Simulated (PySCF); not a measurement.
# C4H12O2Si: NMR shifts at several levels of theory

How much do the NMR shifts of C4H12O2Si (`CO[Si](C)(C)OC`) depend on the level of theory, and what does each level cost?

Programs: PySCF 2.14.0, with density-fitted response routines of our own. Each step states its level of theory. These are calculated values for one molecule in the gas phase, unless marked as measured. Atoms are numbered from 0 throughout.

**The experiment to reproduce.**

From T. M. Alam, M. Henry, Phys. Chem. Chem. Phys. (a906445a), supplement: ²⁹Si shift of Si2 in neat against TMS (internal) (neat liquid) -1.98 ppm.

The runs below are set against these values where they give the same quantity.

### 1 The starting structure

19 atoms, charge 0, multiplicity 1; geometry from: GFN2-xTB.

Bonds of the start (Å): C0–O1 1.40, O1–Si2 1.64, Si2–C3 1.90, Si2–C4 1.91, Si2–O5 1.62, O5–C6 1.40, C0–H7 1.09, C0–H8 1.09, C0–H9 1.09, C3–H10 1.09, C3–H11 1.08, C3–H12 1.09, C4–H13 1.09, C4–H14 1.09, C4–H15 1.09, C6–H16 1.09, C6–H17 1.09, C6–H18 1.09.

### 2 Optimising the geometry at PBE0-D3(BJ)/def2-SVP

Job settings and geometry (Å):

```
{"job": {"xc": "PBE0", "basis": "def2-SVP", "d3": "d3bj", "grid": 1, "kind": "geom"}, "charge": 0, "multiplicity": 1}
C     -1.776993    -1.242079     1.195107
O     -0.479047    -0.760763     1.002623
Si     0.057310     0.331436    -0.096153
C     -0.727773     2.045872     0.100487
C     -0.220651    -0.337907    -1.864454
O      1.618675     0.572843     0.275999
C      2.636382    -0.374777     0.436798
H     -1.738568    -1.999489     1.979153
H     -2.170123    -1.689678     0.279396
H     -2.446791    -0.436613     1.505565
H     -1.796140     2.001062    -0.087608
H     -0.303020     2.762073    -0.593218
H     -0.582964     2.434994     1.103069
H      0.146266    -1.356760    -1.965618
H      0.293516     0.269069    -2.603335
H     -1.273830    -0.344717    -2.131375
H      3.482473     0.123468     0.911547
H      2.303351    -1.203100     1.063715
H      2.948526    -0.767175    -0.534090
```

What it wrote:

```text
step   0  E = -598.88474383  max force = 0.022607
step   1  E = -598.88898279  max force = 0.007037
step   2  E = -598.88937881  max force = 0.002351
step   3  E = -598.88944183  max force = 0.000525
step   4  E = -598.88947850  max force = 0.000956
step   5  E = -598.88953119  max force = 0.001268
step   6  E = -598.88955372  max force = 0.001032
step   7  E = -598.88955823  max force = 0.000621
step   8  E = -598.88955966  max force = 0.000337
optimisation converged
```

Wall time 2.4 min (1 thread, shared host).

Step by step:

| step | energy from step 0 (eV) | largest force component (eV/Å) |
| --- | --- | --- |
| 0 | 0.0000 | 1.1625 |
| 1 | -0.1153 | 0.3619 |
| 2 | -0.1261 | 0.1209 |
| 3 | -0.1278 | 0.0270 |
| 4 | -0.1288 | 0.0492 |
| 5 | -0.1303 | 0.0652 |
| 6 | -0.1309 | 0.0531 |
| 7 | -0.1310 | 0.0319 |
| 8 | -0.1310 | 0.0173 |

Close pairs (by a distance rule), those that changed most:

| bond | before (Å) | after (Å) | change (Å) |
| --- | --- | --- | --- |
| Si2–C4 | 1.911 | 1.871 | -0.040 |
| Si2–C3 | 1.896 | 1.860 | -0.036 |
| Si2–O5 | 1.623 | 1.658 | +0.035 |
| O1–Si2 | 1.639 | 1.671 | +0.031 |
| C3–H11 | 1.084 | 1.101 | +0.017 |
| C4–H14 | 1.086 | 1.101 | +0.016 |
| C3–H10 | 1.086 | 1.101 | +0.015 |
| C3–H12 | 1.085 | 1.100 | +0.015 |

The next job starts from the end point, and lists it.

| at the end point | value |
| --- | --- |
| point group (found at 0.08 Å tolerance) | C1 |
| rotational constants (GHz, main isotopes) | 2.378, 1.672, 1.443 |
| dipole moment (D) | 1.64 |

### 3 Shielding tensors: WP04/pcSseg-1

Job settings and geometry (Å):

```
{"job": {"kind": "nmr", "xc": "WP04", "basis": "pcSseg-1", "pop": false}, "charge": 0, "multiplicity": 1}
C     -1.720762    -1.269631     1.143441
O     -0.472903    -0.650031     1.092561
Si     0.049416     0.416247    -0.083073
C     -0.807036     2.061292     0.051859
C     -0.167663    -0.368216    -1.767646
O      1.650396     0.687306     0.252735
C      2.603124    -0.320352     0.438981
H     -1.756863    -1.936807     2.019139
H     -1.924397    -1.884903     0.246388
H     -2.548343    -0.542003     1.246477
H     -1.890310     1.968974    -0.122969
H     -0.404162     2.769967    -0.688229
H     -0.653195     2.489359     1.053874
H      0.320818    -1.354335    -1.812229
H      0.276033     0.266903    -2.550285
H     -1.231380    -0.510115    -2.017101
H      3.539271     0.136072     0.796430
H      2.272997    -1.063038     1.186056
H      2.828791    -0.857218    -0.501706
```

Method: GIAO WP04/pcSseg-1 NMR shielding, non-relativistic, gas phase.

What it wrote:

```text
coarse grid: 15584 points
cycle   1  E = -609.6028964711  dE =  5.638e-01  |g| = 1.426e+00  |ddm| = 3.800e+00
cycle   2  E = -608.9209616619  dE =  6.819e-01  |g| = 2.322e+00  |ddm| = 3.195e+00
cycle   3  E = -609.9626549345  dE = -1.042e+00  |g| = 2.894e-01  |ddm| = 2.505e+00
cycle   4  E = -609.9782693788  dE = -1.561e-02  |g| = 1.035e-01  |ddm| = 2.670e-01
cycle   5  E = -609.9808385451  dE = -2.569e-03  |g| = 9.903e-03  |ddm| = 7.442e-02
cycle   6  E = -609.9808522947  dE = -1.375e-05  |g| = 4.212e-03  |ddm| = 8.058e-03
cycle   7  E = -609.9808553664  dE = -3.072e-06  |g| = 1.403e-03  |ddm| = 3.541e-03
final grid: 143640 points
cycle   8  E = -610.0674382204  dE = -4.888e-05  |g| = 1.221e-02  |ddm| = 2.589e-02
cycle   9  E = -610.0674038253  dE =  3.440e-05  |g| = 1.822e-02  |ddm| = 1.776e-02
cycle  10  E = -610.0674682539  dE = -6.443e-05  |g| = 2.148e-03  |ddm| = 1.125e-02
cycle  11  E = -610.0674691857  dE = -9.318e-07  |g| = 2.102e-04  |ddm| = 1.845e-03
cycle  12  E = -610.0674691936  dE = -7.896e-09  |g| = 7.628e-05  |ddm| = 2.372e-04
cycle  13  E = -610.0674691947  dE = -1.081e-09  |g| = 2.772e-05  |ddm| = 9.574e-05
cycle  14  E = -610.0674691948  dE = -1.210e-10  |g| = 1.068e-05  |ddm| = 2.445e-05
converged SCF energy = -610.0674691948

GIAO shielding tensors (ppm)
atom      isotropic    diamagn.    paramagn.     s11        s22        s33       span
  0 C      119.622     242.817    -123.195     94.332     96.160    168.373     74.041
  1 O      297.590     405.543    -107.953    255.682    300.077    337.012     81.331
  2 Si     350.058     886.267    -536.209    324.074    347.376    378.724     54.650
  3 C      175.318     258.004     -82.686    170.457    172.446    183.053     12.596
  4 C      176.847     259.927     -83.080    171.358    177.347    181.837     10.480
  5 O      294.751     402.221    -107.470    245.086    312.570    326.597     81.511
  6 C      119.457     242.888    -123.431     93.503     96.368    168.501     74.999
  7 H       28.111      28.223      -0.112     24.074     25.680     34.580     10.506
  8 H       28.386      31.031      -2.645     24.031     26.911     34.217     10.186
  9 H       28.338      30.045      -1.707     24.111     26.411     34.492     10.380
 10 H       31.641      32.520      -0.879     27.802     29.845     37.276      9.474
 11 H       31.535      31.382       0.153     27.731     29.279     37.594      9.863
 12 H       31.400      31.766      -0.365     27.461     28.829     37.911     10.450
 13 H       31.374      34.134      -2.760     27.653     29.213     37.256      9.604
 14 H       31.627      32.284      -0.656     28.084     28.957     37.841      9.757
 15 H       31.544      33.538      -1.995     27.887     29.733     37.010      9.124
 16 H       28.193      27.434       0.760     24.047     25.764     34.770     10.723
 17 H       27.939      30.741      -2.802     23.316     26.668     33.833     10.518
 18 H       28.324      30.205      -1.881     24.021     26.496     34.454     10.433
```

It took 36 s on 1 thread, shared host.

The references, computed at this level on geometries of the same kind, shield at (ppm): ¹H TMS 31.56, ¹³C TMS 172.4, ²⁹Si TMS 338.7, ¹⁷O H2O 317.5. Their shielding less the atom's gives the shift. The references are single molecules in the gas phase, so shifts against H2O, NH3, PH3, H3PO4 or CFCl3 are not on the usual liquid scales and can be off by tens of ppm. Atoms listed in one row are averaged.

| atoms | environment | σ (ppm) | δ (ppm) | measured |
| --- | --- | --- | --- | --- |
| C0, C6 | methyl carbon bonded to O | 119.5 | 52.9 | – |
| C3, C4 | methyl carbon bonded to Si | 176.1 | -3.6 | – |
| H7, H8, H9, H16, H17, H18 | hydrogen on a methyl carbon bonded to O | 28.22 | 3.35 | – |
| H10, H11, H12, H13, H14, H15 | hydrogen on a methyl carbon bonded to Si | 31.52 | 0.04 | – |
| O1, O5 | oxygen bonded to C, Si | 296.2 | 21.4 | – |
| Si2 | silicon bonded to 2 C, 2 O | 350.1 | -11.4 | -2.0 |

Sources of the measured values: liquid, neat; T. M. Alam, M. Henry, Phys. Chem. Chem. Phys. (a906445a), supplement, against TMS (internal).

### 4 Nuclear shieldings: LDA/pcSseg-1

Same as in step 3 but for these lines:

```diff
@@ -1,2 +1,2 @@
-{"job": {"kind": "nmr", "xc": "WP04", "basis": "pcSseg-1", "pop": false}, "charge": 0, "multiplicity": 1}
+{"job": {"kind": "nmr", "xc": "LDA", "basis": "pcSseg-1", "pop": false}, "charge": 0, "multiplicity": 1}
 C     -1.720762    -1.269631     1.143441
```

Level: GIAO LDA/pcSseg-1 NMR shielding, non-relativistic, gas phase.

What it wrote:

```text
coarse grid: 15584 points
cycle   1  E = -595.5489082595  dE =  5.310e-01  |g| = 1.165e+00  |ddm| = 3.772e+00
cycle   2  E = -594.7553612837  dE =  7.935e-01  |g| = 2.291e+00  |ddm| = 3.687e+00
cycle   3  E = -595.8000795898  dE = -1.045e+00  |g| = 3.286e-01  |ddm| = 3.015e+00
cycle   4  E = -595.8215321911  dE = -2.145e-02  |g| = 9.142e-02  |ddm| = 3.232e-01
cycle   5  E = -595.8234743807  dE = -1.942e-03  |g| = 1.440e-02  |ddm| = 7.343e-02
cycle   6  E = -595.8235110372  dE = -3.666e-05  |g| = 6.418e-03  |ddm| = 1.413e-02
cycle   7  E = -595.8235188931  dE = -7.856e-06  |g| = 1.798e-03  |ddm| = 5.946e-03
final grid: 143640 points
cycle   8  E = -595.8979953560  dE = -3.819e-05  |g| = 6.453e-03  |ddm| = 2.136e-02
cycle   9  E = -595.8979746795  dE =  2.068e-05  |g| = 1.221e-02  |ddm| = 1.349e-02
cycle  10  E = -595.8980038110  dE = -2.913e-05  |g| = 1.659e-03  |ddm| = 9.231e-03
cycle  11  E = -595.8980043762  dE = -5.653e-07  |g| = 1.645e-04  |ddm| = 1.538e-03
cycle  12  E = -595.8980043810  dE = -4.796e-09  |g| = 8.226e-05  |ddm| = 2.208e-04
cycle  13  E = -595.8980043824  dE = -1.418e-09  |g| = 2.757e-05  |ddm| = 1.071e-04
cycle  14  E = -595.8980043825  dE = -1.191e-10  |g| = 7.924e-06  |ddm| = 2.716e-05
converged SCF energy = -595.8980043825

GIAO shielding tensors (ppm)
atom      isotropic    diamagn.    paramagn.     s11        s22        s33       span
  0 C      127.890     243.655    -115.765     98.540    102.111    183.018     84.478
  1 O      297.878     401.491    -103.613    223.609    314.228    355.796    132.186
  2 Si     308.963     884.583    -575.619    278.605    315.283    333.002     54.398
  3 C      185.291     257.772     -72.482    176.646    181.023    198.203     21.557
  4 C      188.311     259.302     -70.991    179.489    188.839    196.604     17.115
  5 O      293.378     398.597    -105.219    217.818    322.399    339.916    122.098
  6 C      128.393     244.066    -115.673     98.553    103.166    183.460     84.907
  7 H       26.952      27.653      -0.701     22.661     24.474     33.721     11.059
  8 H       27.275      29.781      -2.507     22.714     25.611     33.499     10.785
  9 H       27.217      29.030      -1.813     22.771     25.064     33.817     11.045
 10 H       30.868      31.367      -0.500     26.669     29.012     36.922     10.252
 11 H       30.849      30.626       0.223     26.767     28.471     37.310     10.543
 12 H       30.856      30.803       0.053     26.570     27.879     38.119     11.549
 13 H       30.679      32.590      -1.911     26.487     28.231     37.318     10.830
 14 H       31.010      31.316      -0.307     27.162     28.097     37.770     10.608
 15 H       30.771      32.229      -1.457     26.740     28.936     36.638      9.898
 16 H       27.085      27.257      -0.172     22.645     24.612     33.997     11.352
 17 H       26.853      29.505      -2.653     21.974     25.335     33.249     11.275
 18 H       27.229      29.234      -2.005     22.624     25.225     33.838     11.214
```

Run time: 38 s. Hardware: 1 thread, shared host.

This run: δ C0 52.6, C3 -6.1, O1 47.1, Si2 9.4, H7 3.73, H10 -0.01 ppm (means over like atoms).

### 5 NMR shieldings: PBE0/STO-3G

Same as in step 4 but for these lines:

```diff
@@ -1,2 +1,2 @@
-{"job": {"kind": "nmr", "xc": "LDA", "basis": "pcSseg-1", "pop": false}, "charge": 0, "multiplicity": 1}
+{"job": {"kind": "nmr", "xc": "PBE0", "basis": "STO-3G", "pop": true}, "charge": 0, "multiplicity": 1}
 C     -1.720762    -1.269631     1.143441
```

With the program's defaults for keys left out, this is: GIAO PBE0/STO-3G NMR shielding, non-relativistic, gas phase.

What it wrote:

```text
coarse grid: 15584 points
cycle   1  E = -591.7523771987  dE =  6.027e-01  |g| = 7.248e-01  |ddm| = 5.103e+00
cycle   2  E = -591.7458081948  dE =  6.569e-03  |g| = 7.940e-01  |ddm| = 2.195e+00
cycle   3  E = -591.9338578506  dE = -1.880e-01  |g| = 6.900e-02  |ddm| = 1.168e+00
cycle   4  E = -591.9351788443  dE = -1.321e-03  |g| = 2.196e-02  |ddm| = 1.219e-01
cycle   5  E = -591.9353280375  dE = -1.492e-04  |g| = 1.796e-03  |ddm| = 3.267e-02
cycle   6  E = -591.9353290747  dE = -1.037e-06  |g| = 4.449e-04  |ddm| = 3.112e-03
final grid: 143640 points
cycle   7  E = -591.8833733200  dE = -5.168e-06  |g| = 6.307e-03  |ddm| = 1.845e-02
cycle   8  E = -591.8833730754  dE =  2.446e-07  |g| = 6.356e-03  |ddm| = 1.664e-02
cycle   9  E = -591.8833851158  dE = -1.204e-05  |g| = 3.047e-04  |ddm| = 8.716e-03
cycle  10  E = -591.8833851473  dE = -3.151e-08  |g| = 1.610e-05  |ddm| = 4.757e-04
cycle  11  E = -591.8833851474  dE = -6.730e-11  |g| = 1.033e-05  |ddm| = 4.118e-05
converged SCF energy = -591.8833851474

GIAO shielding tensors (ppm)
atom      isotropic    diamagn.    paramagn.     s11        s22        s33       span
  0 C      188.711     246.290     -57.579    165.877    168.694    231.562     65.685
  1 O      427.540     382.742      44.798    333.726    443.440    505.453    171.727
  2 Si     509.830     870.517    -360.686    479.553    503.542    546.396     66.843
  3 C      238.231     247.824      -9.594    231.959    239.983    242.751     10.792
  4 C      238.634     249.343     -10.708    231.869    241.140    242.895     11.026
  5 O      426.108     378.670      47.438    341.335    445.815    491.173    149.838
  6 C      188.390     245.938     -57.548    164.892    169.610    230.668     65.775
  7 H       30.647      29.659       0.988     26.206     27.165     38.571     12.365
  8 H       31.332      32.265      -0.933     26.355     30.248     37.394     11.038
  9 H       31.311      31.489      -0.178     26.602     29.412     37.918     11.317
 10 H       32.545      31.546       0.999     26.761     30.135     40.741     13.980
 11 H       32.367      30.658       1.709     26.621     29.312     41.169     14.549
 12 H       32.257      30.771       1.486     26.376     29.015     41.379     15.003
 13 H       32.627      32.813      -0.186     27.132     29.930     40.819     13.687
 14 H       32.720      31.613       1.107     27.373     29.122     41.665     14.292
 15 H       32.738      32.527       0.211     27.221     30.281     40.713     13.492
 16 H       30.563      28.663       1.901     26.087     26.976     38.627     12.540
 17 H       30.855      31.850      -0.996     25.245     30.265     37.055     11.810
 18 H       31.098      31.312      -0.215     26.415     29.453     37.425     11.010
```

It took 6.8 s on 1 thread, shared host.

This run: δ C0 46.1, C3 -3.7, O1 -85.1, Si2 7.8, H7 1.64, H10 0.06 ppm (means over like atoms).

### 6 Shielding tensors: PBE0/6-31G

Same as in step 5 but for these lines:

```diff
@@ -1,2 +1,2 @@
-{"job": {"kind": "nmr", "xc": "PBE0", "basis": "STO-3G", "pop": true}, "charge": 0, "multiplicity": 1}
+{"job": {"kind": "nmr", "xc": "PBE0", "basis": "6-31G", "pop": true}, "charge": 0, "multiplicity": 1}
 C     -1.720762    -1.269631     1.143441
```

Method: GIAO PBE0/6-31G NMR shielding, non-relativistic, gas phase.

What it wrote:

```text
coarse grid: 15584 points
cycle   1  E = -598.9318434726  dE =  7.108e-01  |g| = 8.958e-01  |ddm| = 3.731e+00
cycle   2  E = -598.7482074351  dE =  1.836e-01  |g| = 1.331e+00  |ddm| = 2.304e+00
cycle   3  E = -599.0974522373  dE = -3.492e-01  |g| = 1.238e-01  |ddm| = 1.503e+00
cycle   4  E = -599.1009545657  dE = -3.502e-03  |g| = 3.056e-02  |ddm| = 1.330e-01
cycle   5  E = -599.1011924202  dE = -2.379e-04  |g| = 3.412e-03  |ddm| = 2.843e-02
cycle   6  E = -599.1011956864  dE = -3.266e-06  |g| = 1.199e-03  |ddm| = 6.078e-03
final grid: 143640 points
cycle   7  E = -599.0304771658  dE = -4.230e-06  |g| = 1.063e-02  |ddm| = 1.838e-02
cycle   8  E = -599.0304555454  dE =  2.162e-05  |g| = 1.496e-02  |ddm| = 2.009e-02
cycle   9  E = -599.0305019656  dE = -4.642e-05  |g| = 1.404e-03  |ddm| = 1.262e-02
cycle  10  E = -599.0305024174  dE = -4.517e-07  |g| = 5.625e-05  |ddm| = 1.415e-03
cycle  11  E = -599.0305024180  dE = -6.544e-10  |g| = 4.418e-05  |ddm| = 1.433e-04
cycle  12  E = -599.0305024184  dE = -3.940e-10  |g| = 1.682e-05  |ddm| = 5.452e-05
converged SCF energy = -599.0305024184

GIAO shielding tensors (ppm)
atom      isotropic    diamagn.    paramagn.     s11        s22        s33       span
  0 C      151.367     239.962     -88.595    126.656    130.546    196.897     70.241
  1 O      323.146     403.460     -80.314    274.104    329.084    366.251     92.147
  2 Si     416.363     879.426    -463.063    388.241    428.879    431.968     43.727
  3 C      201.282     256.212     -54.931    195.157    197.365    211.323     16.167
  4 C      204.002     257.008     -53.006    197.260    204.334    210.413     13.153
  5 O      317.822     401.746     -83.924    262.841    333.920    356.706     93.864
  6 C      151.648     240.727     -89.079    126.340    131.448    197.155     70.816
  7 H       28.579      28.330       0.248     23.797     26.066     35.873     12.076
  8 H       29.272      28.693       0.580     24.173     27.899     35.745     11.572
  9 H       29.188      28.621       0.567     24.185     27.267     36.113     11.928
 10 H       32.647      31.454       1.192     27.701     30.805     39.434     11.733
 11 H       32.408      31.012       1.396     27.562     29.979     39.682     12.120
 12 H       32.304      31.062       1.242     27.321     29.275     40.315     12.994
 13 H       32.428      31.830       0.598     27.624     29.962     39.696     12.072
 14 H       32.715      31.345       1.370     28.313     29.629     40.202     11.889
 15 H       32.562      31.702       0.860     27.889     30.703     39.094     11.204
 16 H       28.715      28.674       0.041     23.786     26.193     36.166     12.380
 17 H       28.641      28.198       0.443     23.079     27.448     35.396     12.317
 18 H       29.170      28.667       0.503     24.066     27.395     36.050     11.983
```

Run time: 16 s. Hardware: 1 thread, shared host.

In short: δ C0 48.0, C3 -3.1, O1 -2.0, Si2 28.4, H7 3.68, H10 0.10 ppm (means over like atoms).

### 7 NMR shieldings: PBE0/6-31G*

Same as in step 6 but for these lines:

```diff
@@ -1,2 +1,2 @@
-{"job": {"kind": "nmr", "xc": "PBE0", "basis": "6-31G", "pop": true}, "charge": 0, "multiplicity": 1}
+{"job": {"kind": "nmr", "xc": "PBE0", "basis": "6-31G*", "pop": true}, "charge": 0, "multiplicity": 1}
 C     -1.720762    -1.269631     1.143441
```

With the program's defaults for keys left out, this is: GIAO PBE0/6-31G* NMR shielding, non-relativistic, gas phase.

What it wrote:

```text
coarse grid: 15584 points
cycle   1  E = -599.0762980653  dE =  5.685e-01  |g| = 8.980e-01  |ddm| = 3.674e+00
cycle   2  E = -598.9138673443  dE =  1.624e-01  |g| = 1.288e+00  |ddm| = 1.954e+00
cycle   3  E = -599.2377589376  dE = -3.239e-01  |g| = 1.272e-01  |ddm| = 1.262e+00
cycle   4  E = -599.2411306492  dE = -3.372e-03  |g| = 3.530e-02  |ddm| = 1.235e-01
cycle   5  E = -599.2414463409  dE = -3.157e-04  |g| = 3.821e-03  |ddm| = 3.131e-02
cycle   6  E = -599.2414490974  dE = -2.756e-06  |g| = 1.528e-03  |ddm| = 3.745e-03
final grid: 143640 points
cycle   7  E = -599.1700296340  dE = -1.435e-05  |g| = 1.097e-02  |ddm| = 1.841e-02
cycle   8  E = -599.1700095667  dE =  2.007e-05  |g| = 1.503e-02  |ddm| = 1.867e-02
cycle   9  E = -599.1700560442  dE = -4.648e-05  |g| = 1.472e-03  |ddm| = 1.121e-02
cycle  10  E = -599.1700565180  dE = -4.738e-07  |g| = 7.107e-05  |ddm| = 1.318e-03
cycle  11  E = -599.1700565189  dE = -9.163e-10  |g| = 4.218e-05  |ddm| = 1.140e-04
cycle  12  E = -599.1700565192  dE = -3.095e-10  |g| = 2.087e-05  |ddm| = 5.217e-05
converged SCF energy = -599.1700565192

GIAO shielding tensors (ppm)
atom      isotropic    diamagn.    paramagn.     s11        s22        s33       span
  0 C      145.577     242.604     -97.027    121.261    124.926    190.545     69.284
  1 O      311.457     394.581     -83.124    261.232    317.559    355.581     94.349
  2 Si     409.976     882.186    -472.211    384.439    415.514    429.975     45.535
  3 C      196.319     253.745     -57.426    190.999    193.236    204.723     13.723
  4 C      197.963     254.681     -56.718    192.279    198.396    203.213     10.935
  5 O      307.606     391.836     -84.230    248.197    330.057    344.564     96.367
  6 C      145.682     243.151     -97.470    120.963    125.413    190.669     69.706
  7 H       28.345      28.528      -0.182     24.049     26.142     34.845     10.795
  8 H       28.565      29.631      -1.066     23.985     27.228     34.482     10.497
  9 H       28.524      29.184      -0.660     24.026     26.739     34.808     10.782
 10 H       32.063      30.963       1.101     27.803     30.320     38.068     10.265
 11 H       32.034      30.350       1.684     27.871     29.826     38.405     10.534
 12 H       31.968      30.416       1.552     27.714     29.263     38.929     11.215
 13 H       31.865      31.787       0.078     27.738     29.632     38.226     10.488
 14 H       32.166      30.898       1.268     28.300     29.471     38.727     10.427
 15 H       32.000      31.568       0.432     27.970     30.222     37.808      9.838
 16 H       28.486      28.413       0.073     24.100     26.290     35.067     10.967
 17 H       28.182      29.262      -1.080     23.298     26.974     34.274     10.975
 18 H       28.538      29.278      -0.739     23.987     26.841     34.787     10.799
```

Run time: 21 s. Hardware: 1 thread, shared host.

This run: δ C0 48.5, C3 -3.0, O1 14.6, Si2 8.1, H7 3.52, H10 -0.05 ppm (means over like atoms).

[end of part 1 of 2]
